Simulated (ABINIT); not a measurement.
The system is Br.

```
Br
1.0
     3.36325   -2.32255    0.00000
     3.36325    2.32255    0.00000
     0.00000    0.00000    8.70230
Br
4
Direct
  0.36510 0.63490 0.39010
  0.13490 0.86510 0.89010
  0.63490 0.36510 0.60990
  0.86510 0.13490 0.10990
```

| Quantity | Value |
| --- | --- |
| Program | ABINIT 10.8.3 (patched build) |
| Task | relaxation of cell and atoms |
| Functional | LDA |
| Potentials or basis | PseudoDojo NC SR LDA v0.4.1 standard |
| Cutoff | 599 eV |
| k mesh | 5 × 5 × 2 |
| Occupations | fermi-dirac, width 0.05 eV |
| Spin | no spin polarisation |

At the start: pressure -1.3 GPa; volume 33.99 Å³/atom.

Task: Where does the relaxation end?

Result: Over 26 steps the energy falls by 109.6 meV/atom and the volume is 27.49 Å³/atom (-19.1 %); space group Cmce (No. 64, to 0.05 Å).

The path:
```tsv
step	energy change (eV)	largest force (eV/Å)	pressure (GPa)	volume (Å³)
1	0.0000	0.6928	-1.25	135.95
2	-0.0229	0.5592	-1.52	135.43
3	-0.1603	0.1620	-2.94	129.46
4	-0.2521	0.4367	-3.06	122.38
5	-0.2967	0.6397	-1.95	115.35
6	-0.3241	0.4976	-1.78	115.71
7	-0.3701	0.2888	0.43	112.84
8	-0.3760	0.2046	0.06	112.60
9	-0.3793	0.2010	0.02	112.38
10	-0.4211	0.1699	-0.03	108.42
11	-0.4273	0.0912	0.00	107.70
12	-0.4286	0.0426	0.07	107.89
13	-0.4291	0.0352	0.15	108.05
14	-0.4296	0.0456	0.18	108.16
15	-0.4316	0.0861	0.26	108.68
16	-0.4343	0.1046	0.26	109.43
17	-0.4370	0.0697	0.14	110.38
18	-0.4377	0.0226	0.02	110.59
19	-0.4379	0.0121	-0.03	110.47
20	-0.4379	0.0164	-0.04	110.35
21	-0.4379	0.0186	-0.04	110.25
22	-0.4380	0.0209	-0.04	110.05
23	-0.4382	0.0195	-0.03	109.84
24	-0.4384	0.0119	-0.01	109.77
25	-0.4385	0.0034	0.00	109.86
26	-0.4385	0.0002	0.00	109.95
```

Final structure:
```
Br
1.0
     3.33007   -1.94987    0.00000
     3.33007    1.94987    0.00000
     0.00000    0.00000    8.46617
Br
4
Direct
  0.33990 0.66010 0.37900
  0.16010 0.83990 0.87900
  0.66010 0.33990 0.62100
  0.83990 0.16010 0.12100
```

Caveat: the volume moved by over 15 %; the volume moved by -19 % from the deposited cell, more than functionals usually miss.

Run time: the LDA cell relaxation behind this (4 atoms in its input) took 18 min of wall time on one thread of Arm Neoverse V2. The command was `abinit run.abi > log 2>&1`. The host was shared with other jobs, which can slow a run.
